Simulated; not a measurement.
# H₂ on a Pt(111) slab cut from the Fm-3m phase: a line through a two-coordinate scan

How does the energy of H₂ on a Pt(111) slab cut from the Fm-3m phase (12 atoms of substrate and one adsorbate in a 2 × 2 cell) vary with distance H13-H14, at height of the H2 axis above the plane of Pt9 = 2.05 Å?

The COD entry's cell or inner coordinates are ideal or old and differ from later refinements, so a difference from it is no clean test against experiment.

Program: an electronic-structure code. Level of theory: DFT PBE, scalar-relativistic, plane waves, PAW. These are calculated values, not measurements.

11 further runs of the same task are left out: 1 that didn't finish, 10 set aside as unsound or not needed.

**1. The starting structure**

It takes space group Cm (No. 8, monoclinic). The conventional cell has a = 9.725 Å, b = 5.615 Å, c = 22.620 Å, α = 90.00°, β = 90.00°, γ = 90.00°. Pt (site symmetry 1) has 9 Pt at 2.81 to 2.82 Å as nearest neighbours. Pt (site symmetry m) is surrounded by 9 Pt at 2.81 to 2.82 Å. Pt (site symmetry m) has 12 Pt at 2.81 to 2.82 Å as nearest neighbours. Pt (site symmetry 1) is surrounded by 12 Pt at 2.81 to 2.82 Å. Around Pt (site symmetry m) lie 2 H at 2.08 Å. Only part of the 10 independent sites is listed.

As a file:

```
CELL_PARAMETERS angstrom
5.61458 0.00000 0.00000
-2.80729 4.86237 0.00000
0.00000 0.00000 22.61974
ATOMIC_POSITIONS crystal
Pt 0.33333 0.16667 0.17684
Pt 0.33333 0.66667 0.17684
Pt 0.83333 0.16667 0.17684
Pt 0.83333 0.66667 0.17684
Pt 0.16667 0.33333 0.27896
Pt 0.16667 0.83333 0.27896
Pt 0.66667 0.33333 0.27896
Pt 0.66667 0.83333 0.27896
Pt 0.00000 0.00000 0.38107
Pt 0.00000 0.50000 0.38107
Pt 0.50000 0.00000 0.38107
Pt 0.50000 0.50000 0.38107
H 0.94212 0.00000 0.47170
H 0.05788 0.00000 0.47170
```

This is the geometry of the first run shown, built on a cell relaxed beforehand with the same method.

**2. What is varied**

Atoms count from 1 in the order of the input.

H2 lies flat over one site of a rigid substrate while its bond length and height are varied.

- distance H13-H14: 8 values from 0.650 to 2.650 Å
- height of the H2 axis above the plane of Pt9: 9 values from 0.45 to 3.60 Å

Nothing else is relaxed. Points are written as (first, second).

**3. Grid point (0.650 Å, 2.05 Å)**

The cell repeats along c, and a dipole correction in the vacuum removes the field between the copies.

input.yaml

```yaml
crystal:
  lattice:
    - [5.6145835605, 0.0, 0.0]
    - [-2.8072917802, 4.862371995, 0.0]
    - [0.0, 0.0, 22.6197373959]
  atoms:
    - { symbol: Pt, position: [0.3333333333, 0.1666666667, 0.1768367126] }
    - { symbol: Pt, position: [0.3333333333, 0.6666666667, 0.1768367126] }
    - { symbol: Pt, position: [0.8333333333, 0.1666666667, 0.1768367126] }
    - { symbol: Pt, position: [0.8333333333, 0.6666666667, 0.1768367126] }
    - { symbol: Pt, position: [0.1666666667, 0.3333333333, 0.2789580516] }
    - { symbol: Pt, position: [0.1666666667, 0.8333333333, 0.2789580516] }
    - { symbol: Pt, position: [0.6666666667, 0.3333333333, 0.2789580516] }
    - { symbol: Pt, position: [0.6666666667, 0.8333333333, 0.2789580516] }
    - { symbol: Pt, position: [0.0, 0.0, 0.3810715061] }
    - { symbol: Pt, position: [0.0, 0.5, 0.3810715061] }
    - { symbol: Pt, position: [0.5, 0.0, 0.3810715061] }
    - { symbol: Pt, position: [0.5, 0.5, 0.3810715061] }
    - { symbol: H, position: [-0.0578849698, 0.0, 0.4717003212] }
    - { symbol: H, position: [0.0578849698, 0.0, 0.4717003212] }
basis:
  ecutwfc: 420
kpoints:
  mp_grid: { grid: [6, 6, 1] }
hamiltonian:
  xc: pbe
scf:
  occupations: { method: gaussian, width: 0.1 }
output:
  forces: true
  eigenvalues: true
efield:
  axis: 3
  dipole_correction: true
  ramp_width: 0.04
```

Launch:

```bash
$ dft run input.yaml --threads 4 --pin off --max-ram 12288MiB --backend cpu --events-out ev --progress --plain --runs-dir out
```

Standard output, cut to the lines that bear on the results:

```text
Warning: RAYON_NUM_THREADS=4 ignored (pool sized by the plan → 4); use --threads N
[...]
Pseudopotentials: kind: paw
Pseudopotential: Pt, paw, valence charge 18, recommended cutoff 420 eV (normal), Pt.paw
Pseudopotential: H, paw, valence charge 1, recommended cutoff 420 eV (normal), H.paw
Functional definition: PBE
[...]
Crystal: 14 atoms, lattice volume = 617.523 Å³
Basis set: ecut = 420 eV, 12111 PW (Γ), exchange–correlation on 80×80×320 points (8 copies of the dense FFT grid, shifted against one another)
Bands: 131, of which v1, the nominal top of the filled ones, is band 109 counted from 1 (108 counted from 0)
Symmetry: 2 space group operations
Space group: Cm (ITA 8), of the structure as read, at distance tolerance 8.5e-5 Å
k-points: 13 of 36 (time reversal used)
[...]
SCF iter   1: F=—  HF=-150302.426396 eV  |F-HF|=—  |Δ(HF+E_count)|=         —  Δρ=8.90e-3  dr2=2.14e0  ethr=1.77e-3  p=0.071 e·Å  D=2.09e-2 V/Å  ΔV_dip=-0.47 eV  dr2_dipole=6.33e-1  V_vac-E_F(+/−)=4.84/5.31 eV  ⟨swp⟩=7.5  Hψ=7234  notcnv=0  defer=60
[...]
SCF iter  12: F=-150302.353899 eV  HF=-150302.353899 eV  |F-HF|=8.73e-10  |Δ(HF+E_count)|=   7.74e-8  Δρ=2.20e-6  dr2=7.52e-8  ethr=4.59e-11  p=0.133 e·Å  D=3.88e-2 V/Å  ΔV_dip=-0.88 eV  dr2_dipole=7.77e-10  V_vac-E_F(+/−)=4.93/5.81 eV  ⟨swp⟩=17.4  Hψ=8446  notcnv=0
[...]
SCF converged after 12 iterations
Free energy (F): -150302.353899 eV
[...]
E sigma→0 (E₀):  -150302.270531 eV
Entropy (-TS):   -0.166736 eV (-11.910 meV/atom)
Fermi energy:    3.075223 eV
Dipole field:    D = 0.038815 V/Å  (p = 0.132463 e·Å, saw-weighted, corrected)
Work function:   Φ+ = 4.9307 eV   Φ− = 5.8087 eV
Levels:          The Fermi level and band energies are counted from a zero that moves with the ramp; work functions are not
[...]
--- Forces (eV/Å), atoms counted from 1 ---
  atom   1  Pt     0.02363316     0.01245810     0.04568473
  atom   2  Pt    -0.00000000    -0.00270342    -0.05580599
  atom   3  Pt    -0.02363316     0.01245810     0.04568473
  atom   4  Pt    -0.00000000    -0.02823506     0.04385670
  atom   5  Pt     0.00000000     0.01824108    -0.10274270
  atom   6  Pt     0.01374554    -0.00662924    -0.09769948
  atom   7  Pt     0.00000000     0.00304140     0.06442904
  atom   8  Pt    -0.01374554    -0.00662924    -0.09769948
[...]
--- Band table (eV; the first three rows and the last of 13) ---
[...]
```

It took 27 s on 4 threads of Arm Neoverse V2, shared host; peak memory 2 GiB.

This gives work function 4.93 eV (top face), 5.81 eV (bottom face); dipole along +c 0.132 e·Å per cell.

**4. The run at (0.750 Å, 2.05 Å)**

Edit input.yaml of step 3 so:

```diff
@@ -18,4 +18,4 @@
     - { symbol: Pt, position: [0.5, 0.5, 0.3810715061] }
-    - { symbol: H, position: [-0.0578849698, 0.0, 0.4717003212] }
-    - { symbol: H, position: [0.0578849698, 0.0, 0.4717003212] }
+    - { symbol: H, position: [-0.0667903498, 0.0, 0.4717003212] }
+    - { symbol: H, position: [0.0667903498, 0.0, 0.4717003212] }
 basis:
```

Launch:

```bash
$ dft run input.yaml --threads 4 --pin off --max-ram 12288MiB --backend cpu --events-out ev --progress --plain --runs-dir out
```

Standard output, cut to the lines that bear on the results:

```text
Warning: RAYON_NUM_THREADS=4 ignored (pool sized by the plan → 4); use --threads N
[...]
[... 4 set-up lines as earlier in the session ...]
[...]
Crystal: 14 atoms, lattice volume = 617.523 Å³
Basis set: ecut = 420 eV, 12111 PW (Γ), exchange–correlation on 80×80×320 points (8 copies of the dense FFT grid, shifted against one another)
Bands: 131, of which v1, the nominal top of the filled ones, is band 109 counted from 1 (108 counted from 0)
[... 2 set-up lines as earlier in the session ...]
k-points: 13 of 36 (time reversal used)
[...]
SCF converged after 12 iterations
Free energy (F): -150302.687990 eV
[...]
E sigma→0 (E₀):  -150302.604824 eV
Entropy (-TS):   -0.166333 eV (-11.881 meV/atom)
Fermi energy:    3.092797 eV
Dipole field:    D = 0.040316 V/Å  (p = 0.137583 e·Å, saw-weighted, corrected)
Work function:   Φ+ = 4.8946 eV   Φ− = 5.8066 eV
Levels:          The Fermi level and band energies are counted from a zero that moves with the ramp; work functions are not
[...]
--- Forces (eV/Å), atoms counted from 1 ---
  atom   1  Pt     0.02586532     0.01324740     0.05122362
  atom   2  Pt    -0.00000000    -0.00370899    -0.06884160
  atom   3  Pt    -0.02586532     0.01324740     0.05122362
  atom   4  Pt    -0.00000000    -0.03122565     0.04855265
  atom   5  Pt     0.00000000     0.02398103    -0.10578258
  atom   6  Pt     0.01726020    -0.00761703    -0.09682112
  atom   7  Pt     0.00000000     0.00446723     0.06648912
  atom   8  Pt    -0.01726020    -0.00761703    -0.09682112
[...]
--- Band table (eV; the first three rows and the last of 13) ---
[...]
```

It took 28 s on 4 threads of Arm Neoverse V2, shared host; peak memory 2 GiB.

Read from this run: work function 4.89 eV (top face), 5.81 eV (bottom face); dipole along +c 0.138 e·Å per cell.

**5. Grid point (0.919 Å, 2.05 Å)**

Edit input.yaml of step 4 so:

```diff
@@ -18,4 +18,4 @@
     - { symbol: Pt, position: [0.5, 0.5, 0.3810715061] }
-    - { symbol: H, position: [-0.0667903498, 0.0, 0.4717003212] }
-    - { symbol: H, position: [0.0667903498, 0.0, 0.4717003212] }
+    - { symbol: H, position: [-0.081840442, 0.0, 0.4717003212] }
+    - { symbol: H, position: [0.081840442, 0.0, 0.4717003212] }
 basis:
```

Launch:

```bash
$ dft run input.yaml --threads 4 --pin off --max-ram 12288MiB --backend cpu --events-out ev --progress --plain --runs-dir out
```

Standard output, cut to the lines that bear on the results:

```text
Warning: RAYON_NUM_THREADS=4 ignored (pool sized by the plan → 4); use --threads N
[...]
[... 4 set-up lines as earlier in the session ...]
[...]
Crystal: 14 atoms, lattice volume = 617.523 Å³
Basis set: ecut = 420 eV, 12111 PW (Γ), exchange–correlation on 80×80×320 points (8 copies of the dense FFT grid, shifted against one another)
Bands: 131, of which v1, the nominal top of the filled ones, is band 109 counted from 1 (108 counted from 0)
[... 2 set-up lines as earlier in the session ...]
k-points: 13 of 36 (time reversal used)
[...]
SCF converged after 12 iterations
Free energy (F): -150302.570137 eV
[...]
E sigma→0 (E₀):  -150302.487504 eV
Entropy (-TS):   -0.165267 eV (-11.805 meV/atom)
Fermi energy:    3.112858 eV
Dipole field:    D = 0.041699 V/Å  (p = 0.142304 e·Å, saw-weighted, corrected)
Work function:   Φ+ = 4.8581 eV   Φ− = 5.8013 eV
Levels:          The Fermi level and band energies are counted from a zero that moves with the ramp; work functions are not
[...]
--- Forces (eV/Å), atoms counted from 1 ---
  atom   1  Pt     0.02901972     0.01392638     0.06100519
  atom   2  Pt    -0.00000000    -0.00576773    -0.09339813
  atom   3  Pt    -0.02901972     0.01392638     0.06100519
  atom   4  Pt    -0.00000000    -0.03587658     0.05609178
  atom   5  Pt     0.00000000     0.03570404    -0.10951439
  atom   6  Pt     0.02327743    -0.00838426    -0.08940399
  atom   7  Pt     0.00000000     0.00795088     0.06851727
  atom   8  Pt    -0.02327743    -0.00838426    -0.08940399
[...]
--- Band table (eV; the first three rows and the last of 13) ---
[...]
```

Run time: 27 s. Hardware: 4 threads of Arm Neoverse V2, shared host; peak memory 2 GiB.

From the log: work function 4.86 eV (top face), 5.80 eV (bottom face); dipole along +c 0.142 e·Å per cell.

**6. Grid point (1.181 Å, 2.05 Å)**

Edit input.yaml of step 5 so:

```diff
@@ -18,4 +18,4 @@
     - { symbol: Pt, position: [0.5, 0.5, 0.3810715061] }
-    - { symbol: H, position: [-0.081840442, 0.0, 0.4717003212] }
-    - { symbol: H, position: [0.081840442, 0.0, 0.4717003212] }
+    - { symbol: H, position: [-0.1051725375, 0.0, 0.4717003212] }
+    - { symbol: H, position: [0.1051725375, 0.0, 0.4717003212] }
 basis:
```

Launch:

```bash
$ dft run input.yaml --threads 4 --pin off --max-ram 12288MiB --backend cpu --events-out ev --progress --plain --runs-dir out
```

Standard output, cut to the lines that bear on the results:

```text
Warning: RAYON_NUM_THREADS=4 ignored (pool sized by the plan → 4); use --threads N
[...]
[... 4 set-up lines as earlier in the session ...]
[...]
Crystal: 14 atoms, lattice volume = 617.523 Å³
Basis set: ecut = 420 eV, 12111 PW (Γ), exchange–correlation on 80×80×320 points (8 copies of the dense FFT grid, shifted against one another)
Bands: 131, of which v1, the nominal top of the filled ones, is band 109 counted from 1 (108 counted from 0)
[... 2 set-up lines as earlier in the session ...]
k-points: 13 of 36 (time reversal used)
[...]
SCF converged after 12 iterations
Free energy (F): -150301.884495 eV
[...]
E sigma→0 (E₀):  -150301.803269 eV
Entropy (-TS):   -0.162452 eV (-11.604 meV/atom)
Fermi energy:    3.113854 eV
Dipole field:    D = 0.040452 V/Å  (p = 0.138049 e·Å, saw-weighted, corrected)
Work function:   Φ+ = 4.8765 eV   Φ− = 5.7915 eV
Levels:          The Fermi level and band energies are counted from a zero that moves with the ramp; work functions are not
[...]
--- Forces (eV/Å), atoms counted from 1 ---
  atom   1  Pt     0.03155078     0.01271314     0.07704976
  atom   2  Pt    -0.00000000    -0.00910685    -0.13570674
  atom   3  Pt    -0.03155078     0.01271314     0.07704976
  atom   4  Pt    -0.00000000    -0.04134324     0.06536618
  atom   5  Pt     0.00000000     0.05857959    -0.11115185
  atom   6  Pt     0.03062461    -0.00620452    -0.05861156
  atom   7  Pt     0.00000000     0.01689560     0.06668199
  atom   8  Pt    -0.03062461    -0.00620452    -0.05861156
[...]
--- Band table (eV; the first three rows and the last of 13) ---
[...]
```

Run time: 27 s. Hardware: 4 threads of Arm Neoverse V2, shared host; peak memory 2 GiB.

From the log: work function 4.88 eV (top face), 5.79 eV (bottom face); dipole along +c 0.138 e·Å per cell.

**7. Grid point (1.495 Å, 2.05 Å)**

Edit input.yaml of step 6 so:

```diff
@@ -18,4 +18,4 @@
     - { symbol: Pt, position: [0.5, 0.5, 0.3810715061] }
-    - { symbol: H, position: [-0.1051725375, 0.0, 0.4717003212] }
-    - { symbol: H, position: [0.1051725375, 0.0, 0.4717003212] }
+    - { symbol: H, position: [-0.1331354306, 0.0, 0.4717003212] }
+    - { symbol: H, position: [0.1331354306, 0.0, 0.4717003212] }
 basis:
```

Launch:

```bash
$ dft run input.yaml --threads 4 --pin off --max-ram 12288MiB --backend cpu --events-out ev --progress --plain --runs-dir out
```

Standard output, cut to the lines that bear on the results:

```text
Warning: RAYON_NUM_THREADS=4 ignored (pool sized by the plan → 4); use --threads N
[...]
[... 4 set-up lines as earlier in the session ...]
[...]
Crystal: 14 atoms, lattice volume = 617.523 Å³
Basis set: ecut = 420 eV, 12111 PW (Γ), exchange–correlation on 80×80×320 points (8 copies of the dense FFT grid, shifted against one another)
Bands: 131, of which v1, the nominal top of the filled ones, is band 109 counted from 1 (108 counted from 0)
[... 2 set-up lines as earlier in the session ...]
k-points: 13 of 36 (time reversal used)
[...]
SCF converged after 12 iterations
Free energy (F): -150301.130612 eV
[...]
E sigma→0 (E₀):  -150301.052676 eV
Entropy (-TS):   -0.155871 eV (-11.134 meV/atom)
Fermi energy:    3.071720 eV
Dipole field:    D = 0.033986 V/Å  (p = 0.115982 e·Å, saw-weighted, corrected)
Work function:   Φ+ = 5.0076 eV   Φ− = 5.7763 eV
Levels:          The Fermi level and band energies are counted from a zero that moves with the ramp; work functions are not
[...]
--- Forces (eV/Å), atoms counted from 1 ---
  atom   1  Pt     0.02874629     0.00653176     0.09551833
  atom   2  Pt    -0.00000000    -0.00950907    -0.18206293
  atom   3  Pt    -0.02874629     0.00653176     0.09551833
  atom   4  Pt    -0.00000000    -0.04174967     0.06527529
  atom   5  Pt     0.00000000     0.08980985    -0.10368599
  atom   6  Pt     0.03245281    -0.00002392     0.00960125
  atom   7  Pt     0.00000000     0.03363419     0.05352353
  atom   8  Pt    -0.03245281    -0.00002392     0.00960125
[...]
--- Band table (eV; the first three rows and the last of 13) ---
[...]
```

Run time: 27 s. Hardware: 4 threads of Arm Neoverse V2, shared host; peak memory 2 GiB.

From the log: work function 5.01 eV (top face), 5.78 eV (bottom face); dipole along +c 0.116 e·Å per cell.

**8. Results**

| distance H13-H14 (Å) | step | energy (eV) | slope (eV per Å) |
| --- | --- | --- | --- |
| 0.650 | 3 | 0.33 | −5.9 |
| 0.750 | 4 | 0.00 | −1.3 |
| 0.919 | 5 | 0.12 | 2.0 |
| 1.181 | 6 | 0.80 | 2.8 |
| 1.495 | 7 | 1.56 | 1.9 |

Energies count from the lowest point of the line. Slopes come from the forces (and the stress, where the cell changes), not from differences of energies.

The lowest point of the line is at 0.750 Å. The highest point computed, at 1.495 Å, lies 1.56 eV above the lowest. This is one cut through a surface in two coordinates; the map's lowest point lies off it. The runs have no spin polarisation; an open-shell atom or a torn bond's fragment regains its moment more than about 2.3 Å from its partners, so points where that holds lie too high, by up to some tenths of an eV; an intact closed-shell molecule is not affected. Spin-orbit coupling is left out for Pt.
